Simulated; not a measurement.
# TiSiH₂ (quintet): correlated methods under varied settings at distance Ti1–Si2 = 5.599 Å, part 2 of 2

Gaussian basis; the settings change from run to run. The steps go on from the part before.

### 4 BCCD(T) on ROHF/def2-SVP

Contents of in.yaml:

```yaml
crystal:
  periodic: [false, false, false]
  atoms:
    - {symbol: Ti, position_ang: [0.000000, 0.000000, 0.981009]}
    - {symbol: Si, position_ang: [0.000000, 0.000000, -4.617992]}
    - {symbol: H, position_ang: [0.000000, 1.527869, 1.818492]}
    - {symbol: H, position_ang: [0.000000, -1.527869, 1.818492]}
basis:
  gaussian: {orbitals: def2-SVP}
magnetization: {spin_polarized: false, initial_magnetization: 4}
hamiltonian: {pseudopotentials: {relativity: none}}
correlation: {method: bccd_t, electrons: outside_noble_gas}
```

Command:

```console
> dft run in.yaml --threads 1 --pin off --events-out ev --progress --plain --max-ram 2393MiB
```

Standard output:

```text
Functional definition: HF
  name "HF"
  cite "Fock, Z. Phys. 61, 126 (1930) doi:10.1007/BF01340294"
  parent pbe
  exchange = exact_x
  correlation = 0
624 factors; integrals over basis functions are off by at most 1.0e-3 eV
mean field evaluation 1: about -30956.5023 eV, gradient 3.0e1 eV
mean field evaluation 2: about -30956.5234 eV, gradient 3.0e1 eV
mean field evaluation 4: about -30925.7115 eV, gradient 6.4e1 eV
mean field evaluation 8: about -30962.6685 eV, gradient 1.8e1 eV
mean field evaluation 16: about -30970.7099 eV, gradient 1.4e-1 eV
mean field evaluation 32: about -30970.7113 eV, gradient 5.6e-1 eV
mean field evaluation 64: about -30970.7904 eV, gradient 1.2e-4 eV
mean field evaluation 96: about -30970.7115 eV, gradient 2.3e-2 eV
mean field evaluation 128: about -30943.6410 eV, gradient 2.4e1 eV
mean field evaluation 160: about -30970.7718 eV, gradient 2.1e-2 eV
mean field evaluation 192: about -30970.7903 eV, gradient 7.6e-3 eV
mean field evaluation 224: about -30970.7760 eV, gradient 2.2e-2 eV
mean field evaluation 256: about -30970.7876 eV, gradient 7.7e-1 eV
mean field evaluation 288: about -30970.7898 eV, gradient 9.1e-2 eV
mean field evaluation 320: about -30970.7865 eV, gradient 9.9e-5 eV
mean field evaluation 352: about -30970.7277 eV, gradient 1.3e-1 eV
mean field evaluation 384: about -30969.0117 eV, gradient 1.4e1 eV
mean field evaluation 416: about -30970.5943 eV, gradient 2.6e0 eV
mean field evaluation 448: about -30970.5604 eV, gradient 1.5e0 eV
mean field evaluation 480: about -30970.4040 eV, gradient 4.2e0 eV
mean field evaluation 512: about -30970.7101 eV, gradient 3.4e-4 eV
mean field evaluation 544: about -30970.7643 eV, gradient 1.2e0 eV
mean field evaluation 576: about -30970.7222 eV, gradient 1.0e-3 eV
mean field evaluation 608: about -30969.8875 eV, gradient 1.9e0 eV
mean field evaluation 640: about -30970.0193 eV, gradient 2.2e-1 eV
mean field evaluation 672: about -30969.9623 eV, gradient 5.1e-1 eV
mean field evaluation 704: about -30969.9403 eV, gradient 1.6e-1 eV
mean field evaluation 736: about -30969.8025 eV, gradient 1.6e0 eV
mean field evaluation 768: about -30970.2338 eV, gradient 2.9e-2 eV
mean field evaluation 800: about -30964.4492 eV, gradient 7.8e0 eV
mean field evaluation 832: about -30965.4515 eV, gradient 1.5e1 eV
mean field evaluation 864: about -30970.6676 eV, gradient 1.7e-3 eV
mean field evaluation 896: about -30969.6315 eV, gradient 3.5e-2 eV
mean field evaluation 928: about -30970.7771 eV, gradient 5.2e-1 eV
mean field evaluation 960: about -30966.0713 eV, gradient 1.3e1 eV
mean field evaluation 992: about -30970.7718 eV, gradient 1.6e-3 eV
mean field evaluation 1024: about -30969.7251 eV, gradient 8.2e-1 eV
mean field evaluation 1056: about -30969.6470 eV, gradient 2.3e0 eV
mean field evaluation 1088: about -30970.5789 eV, gradient 5.2e-1 eV
mean field evaluation 1120: about -30970.6828 eV, gradient 1.3e0 eV
mean field evaluation 1152: about -30970.7400 eV, gradient 2.1e-2 eV
mean field evaluation 1184: about -30970.4421 eV, gradient 2.0e0 eV
mean field evaluation 1216: about -30970.7461 eV, gradient 3.6e-3 eV
mean field evaluation 1248: about -30970.7748 eV, gradient 2.8e-1 eV
mean field evaluation 1280: about -30969.6315 eV, gradient 1.9e-2 eV
mean field evaluation 1312: about -30970.5323 eV, gradient 1.2e0 eV
mean field evaluation 1344: about -30970.6659 eV, gradient 2.5e-1 eV
mean field evaluation 1376: about -30970.7461 eV, gradient 2.9e-3 eV
mean field evaluation 1408: about -30970.1497 eV, gradient 1.6e0 eV
mean field evaluation 1440: about -30970.2268 eV, gradient 1.7e-3 eV
mean field evaluation 1472: about -30970.1520 eV, gradient 1.1e-3 eV
mean field evaluation 1504: about -30968.9946 eV, gradient 1.1e0 eV
mean field evaluation 1536: about -30968.8301 eV, gradient 1.5e-1 eV
mean field evaluation 1568: about -30966.8067 eV, gradient 4.3e0 eV
mean field evaluation 1600: about -30970.5655 eV, gradient 3.9e0 eV
mean field evaluation 1632: about -30970.7718 eV, gradient 1.1e-3 eV
mean field evaluation 1664: about -30969.7157 eV, gradient 5.9e-3 eV
mean field evaluation 1696: about -30970.5232 eV, gradient 1.2e0 eV
mean field evaluation 1728: about -30970.6631 eV, gradient 4.5e-1 eV
mean field evaluation 1760: about -30970.7400 eV, gradient 6.7e-3 eV
mean field evaluation 1792: about -30970.7461 eV, gradient 2.2e-4 eV
mean field evaluation 1824: about -30969.8171 eV, gradient 7.2e0 eV
mean field evaluation 1856: about -30970.1520 eV, gradient 1.7e-2 eV
mean field evaluation 1888: about -30968.8305 eV, gradient 5.5e-4 eV
mean field evaluation 1920: about -30968.8882 eV, gradient 4.2e-3 eV
mean field evaluation 1952: about -30967.1676 eV, gradient 4.6e0 eV
mean field evaluation 1984: about -30970.4036 eV, gradient 4.2e0 eV
mean field evaluation 2016: about -30970.5371 eV, gradient 2.8e0 eV
mean field evaluation 2048: about -30970.7796 eV, gradient 1.0e0 eV
mean field evaluation 2080: about -30969.8677 eV, gradient 2.9e0 eV
mean field evaluation 2112: about -30970.0158 eV, gradient 1.1e-1 eV
mean field evaluation 2144: about -30969.7038 eV, gradient 2.9e0 eV
mean field evaluation 2176: about -30969.9622 eV, gradient 9.3e-2 eV
mean field evaluation 2208: about -30969.2020 eV, gradient 3.0e0 eV
mean field evaluation 2240: about -30970.1379 eV, gradient 8.9e-1 eV
mean field evaluation 2272: about -30969.1373 eV, gradient 4.0e0 eV
mean field evaluation 2304: about -30968.9830 eV, gradient 1.2e1 eV
mean field evaluation 2336: about -30970.6927 eV, gradient 7.8e-1 eV
mean field evaluation 2368: about -30970.5259 eV, gradient 1.2e0 eV
mean field evaluation 2400: about -30970.7400 eV, gradient 8.0e-3 eV
mean field evaluation 2432: about -30970.6676 eV, gradient 5.6e-4 eV
mean field evaluation 2464: about -30970.6804 eV, gradient 9.7e-1 eV
mean field evaluation 2496: about -30970.2338 eV, gradient 2.8e-2 eV
mean field evaluation 2528: about -30970.0957 eV, gradient 1.5e0 eV
mean field evaluation 2560: about -30968.8305 eV, gradient 5.1e-2 eV
mean field evaluation 2592: about -30968.8882 eV, gradient 3.7e-3 eV
mean field evaluation 2624: about -30964.1259 eV, gradient 6.9e0 eV
mean field evaluation 2656: about -30965.9845 eV, gradient 1.5e0 eV
mean field evaluation 2688: about -30968.7254 eV, gradient 9.9e0 eV
mean field evaluation 2720: about -30970.7718 eV, gradient 1.7e-2 eV
mean field evaluation 2752: about -30970.7903 eV, gradient 1.1e-2 eV
mean field evaluation 2784: about -30969.8095 eV, gradient 2.9e0 eV
mean field evaluation 2816: about -30970.0154 eV, gradient 1.1e-1 eV
mean field evaluation 2848: about -30970.0290 eV, gradient 1.9e-1 eV
mean field evaluation 2880: about -30969.9404 eV, gradient 5.7e-1 eV
mean field evaluation 2912: about -30965.3797 eV, gradient 1.5e1 eV
mean field evaluation 2944: about -30967.7126 eV, gradient 1.0e1 eV
mean field evaluation 2976: about -30970.5773 eV, gradient 6.8e-4 eV
mean field evaluation 3008: about -30968.8882 eV, gradient 7.3e-4 eV
mean field -30970.79036491 eV, -1138.1555531548 hartree, gradient 6.7e-7 eV, S^2 6.000000; 50 other end points of the search recorded, 0 dependent functions left out
mean field evaluation 3040: about -30970.9989 eV, gradient 8.7e-3 eV
mean field evaluation 3072: about -30970.9992 eV, gradient 4.1e-2 eV
mean field evaluation 3104: about -30971.0024 eV, gradient 5.4e-2 eV
mean field evaluation 3136: about -30971.0021 eV, gradient 3.9e-2 eV
mean field evaluation 3168: about -30970.9950 eV, gradient 2.2e-2 eV
mean field evaluation 3200: about -30970.9573 eV, gradient 2.8e-1 eV
mean field evaluation 3232: about -30967.6749 eV, gradient 1.6e1 eV
mean field evaluation 3264: about -30970.0090 eV, gradient 3.0e0 eV
mean field evaluation 3296: about -30970.9885 eV, gradient 3.3e-3 eV
determinant -30970.79036491 eV, -1138.1555531548 hartree, with singles and doubles -30974.83500928 eV, -1138.3041910939 hartree
determinant -30970.78646771 eV, -1138.1554099354 hartree, with singles and doubles -30974.83238387 eV, -1138.3040946116 hartree
determinant -30970.77621267 eV, -1138.1550330696 hartree, with singles and doubles -30974.81459294 eV, -1138.3034408073 hartree
determinant -30970.77180631 eV, -1138.1548711388 hartree, with singles and doubles -30974.81133611 eV, -1138.3033211210 hartree
determinant -30970.74609250 eV, -1138.1539261736 hartree, with singles and doubles -30974.63203938 eV, -1138.2967320874 hartree
determinant -30970.73999103 eV, -1138.1537019489 hartree, with singles and doubles -30974.62674391 eV, -1138.2965374826 hartree
determinant -30970.72218803 eV, -1138.1530477006 hartree, with singles and doubles -30974.78590475 eV, -1138.3023865356 hartree
determinant -30970.71009561 eV, -1138.1526033125 hartree, with singles and doubles -30974.76872784 eV, -1138.3017552957 hartree
determinant -30970.66760217 eV, -1138.1510417071 hartree, with singles and doubles -30974.56702715 eV, -1138.2943429321 hartree
determinant -30970.58246176 eV, -1138.1479128549 hartree, with singles and doubles -30974.55453823 eV, -1138.2938839729 hartree
determinant -30970.57731492 eV, -1138.1477237120 hartree, with singles and doubles -30974.55018978 eV, -1138.2937241702 hartree
determinant -30970.49531569 eV, -1138.1447102961 hartree, with singles and doubles -30974.47884747 eV, -1138.2911023885 hartree
determinant -30970.23383654 eV, -1138.1351011142 hartree, with singles and doubles -30974.14724219 eV, -1138.2789161192 hartree
determinant -30970.22679947 eV, -1138.1348425068 hartree, with singles and doubles -30974.14103357 eV, -1138.2786879568 hartree
determinant -30970.15200868 eV, -1138.1320939958 hartree, with singles and doubles -30974.07714081 eV, -1138.2763399413 hartree
determinant -30970.03726018 eV, -1138.1278770666 hartree, with singles and doubles -30974.01181222 eV, -1138.2739391598 hartree
determinant -30970.02966190 eV, -1138.1275978347 hartree, with singles and doubles -30974.00485218 eV, -1138.2736833830 hartree
determinant -30970.01564711 eV, -1138.1270828006 hartree, with singles and doubles -30974.06813001 eV, -1138.2760088005 hartree
determinant -30970.01096274 eV, -1138.1269106535 hartree, with singles and doubles -30974.06412540 eV, -1138.2758616338 hartree
determinant -30969.96232923 eV, -1138.1251234048 hartree, with singles and doubles -30973.94785588 eV, -1138.2715888076 hartree
determinant -30969.94131719 eV, -1138.1243512267 hartree, with singles and doubles -30974.00532237 eV, -1138.2737006623 hartree
determinant -30969.71573547 eV, -1138.1160612511 hartree, with singles and doubles -30973.75932498 eV, -1138.2646604251 hartree
determinant -30969.70735916 eV, -1138.1157534274 hartree, with singles and doubles -30973.75157579 eV, -1138.2643756473 hartree
determinant -30969.65615343 eV, -1138.1138716517 hartree, with singles and doubles -30973.99950545 eV, -1138.2734868945 hartree
determinant -30969.65248192 eV, -1138.1137367263 hartree, with singles and doubles -30973.99688528 eV, -1138.2733906048 hartree
determinant -30969.63150492 eV, -1138.1129658358 hartree, with singles and doubles -30973.68734238 eV, -1138.2620151131 hartree
determinant -30968.88823856 eV, -1138.0856513006 hartree, with singles and doubles -30973.11573600 eV, -1138.2410089661 hartree
determinant -30968.88007312 eV, -1138.0853512262 hartree, with singles and doubles -30973.10821380 eV, -1138.2407325303 hartree
determinant -30968.83051661 eV, -1138.0835300583 hartree, with singles and doubles -30973.08083381 eV, -1138.2397263342 hartree
determinant -30967.74837847 eV, -1138.0437622149 hartree, with singles and doubles -30972.00506316 eV, -1138.2001924919 hartree
determinant -30970.79036491 eV, -1138.1555531548 hartree, with singles and doubles -30974.83773850 eV, -1138.3042913907 hartree
determinant -30970.78646771 eV, -1138.1554099354 hartree, with singles and doubles -30974.83514446 eV, -1138.3041960617 hartree
determinant -30970.77621267 eV, -1138.1550330696 hartree, with singles and doubles -30974.81548684 eV, -1138.3034736575 hartree
determinant -30970.77180631 eV, -1138.1548711388 hartree, with singles and doubles -30974.81223186 eV, -1138.3033540392 hartree
determinant -30970.74609250 eV, -1138.1539261736 hartree, with singles and doubles -30974.63511917 eV, -1138.2968452679 hartree
determinant -30970.73999103 eV, -1138.1537019489 hartree, with singles and doubles -30974.62983730 eV, -1138.2966511626 hartree
determinant -30970.72218803 eV, -1138.1530477006 hartree, with singles and doubles -30974.78828236 eV, -1138.3024739112 hartree
determinant -30970.71009561 eV, -1138.1526033125 hartree, with singles and doubles -30974.76977372 eV, -1138.3017937313 hartree
determinant -30970.66760217 eV, -1138.1510417071 hartree, with singles and doubles -30974.56976301 eV, -1138.2944434733 hartree
determinant -30970.58246176 eV, -1138.1479128549 hartree, with singles and doubles -30974.58724230 eV, -1138.2950858251 hartree
determinant -30970.57731492 eV, -1138.1477237120 hartree, with singles and doubles -30974.58276204 eV, -1138.2949211788 hartree
determinant -30970.49531569 eV, -1138.1447102961 hartree, with singles and doubles -30974.51250058 eV, -1138.2923391178 hartree
14 core orbitals not correlated: weight in the atoms' cores, before any rotation towards them, 0.999 or more for the frozen orbitals, at most 0.000 for the correlated occupied ones
reference -30970.79036491 eV, -1138.1555531548 hartree; 7, 3 occupied and 38, 42 virtual orbitals, 624 factors
second order -2.86547427 eV of doubles, -0.07861170 eV of singles
cycle   1  -4.04998517 eV  change   -2.6e-3 eV  update   8.8e-3
cycle   2  -4.04335963 eV  change    6.6e-3 eV  update   3.3e-3
cycle   3  -4.04112676 eV  change    2.2e-3 eV  update   1.9e-3
cycle   4  -4.04153707 eV  change   -4.1e-4 eV  update   9.2e-4
cycle   5  -4.04182490 eV  change   -2.9e-4 eV  update   5.0e-4
cycle   6  -4.04179811 eV  change    2.7e-5 eV  update   2.9e-4
cycle   7  -4.04181500 eV  change   -1.7e-5 eV  update   2.1e-4
cycle   8  -4.04185534 eV  change   -4.0e-5 eV  update   1.7e-4
cycle   9  -4.04188400 eV  change   -2.9e-5 eV  update   1.3e-4
cycle  10  -4.04186728 eV  change    1.7e-5 eV  update   9.6e-5
cycle  11  -4.04184030 eV  change    2.7e-5 eV  update   5.5e-5
cycle  12  -4.04183481 eV  change    5.5e-6 eV  update   3.5e-5
cycle  13  -4.04183299 eV  change    1.8e-6 eV  update   2.8e-5
cycle  14  -4.04183511 eV  change   -2.1e-6 eV  update   2.3e-5
cycle  15  -4.04183969 eV  change   -4.6e-6 eV  update   1.9e-5
cycle  16  -4.04184214 eV  change   -2.4e-6 eV  update   1.6e-5
cycle  17  -4.04184803 eV  change   -5.9e-6 eV  update   1.3e-5
cycle  18  -4.04185246 eV  change   -4.4e-6 eV  update   7.5e-6
perturbative correction -0.08241382 eV, -0.0030286521 hartree
Total energy: -30974.91463120 eV, -1138.3071171453 hartree
```

It took 44 s on 1 thread of Intel Xeon 6975P-C, shared host.

From the report: correlation -4.1243 eV; largest double amplitude 0.11.

### 5 All runs side by side

```
                             level         correlated  functions  energy (eV)  time
                      CISD/cc-pVDZ  outside noble gas         71  -30980.8622  35 s
BCCD(T)/6-31G* (on B3LYP orbitals)  outside noble gas         59  -30977.3997  54 s
          BCCD(T) on ROHF/def2-SVP  outside noble gas         59  -30974.9146  44 s
```

### 6 What came out

The summary covers parts 1 to 2.

| quantity | value |
| --- | --- |
| runs | 3 |
| quickest | CISD/cc-pVDZ, 35 s |
| slowest | BCCD(T)/6-31G* (on B3LYP orbitals), 54 s |

**Reading.** Total energies in different bases, with other cores or another treatment of relativity can't be set against each other. The times lie within a factor of two.
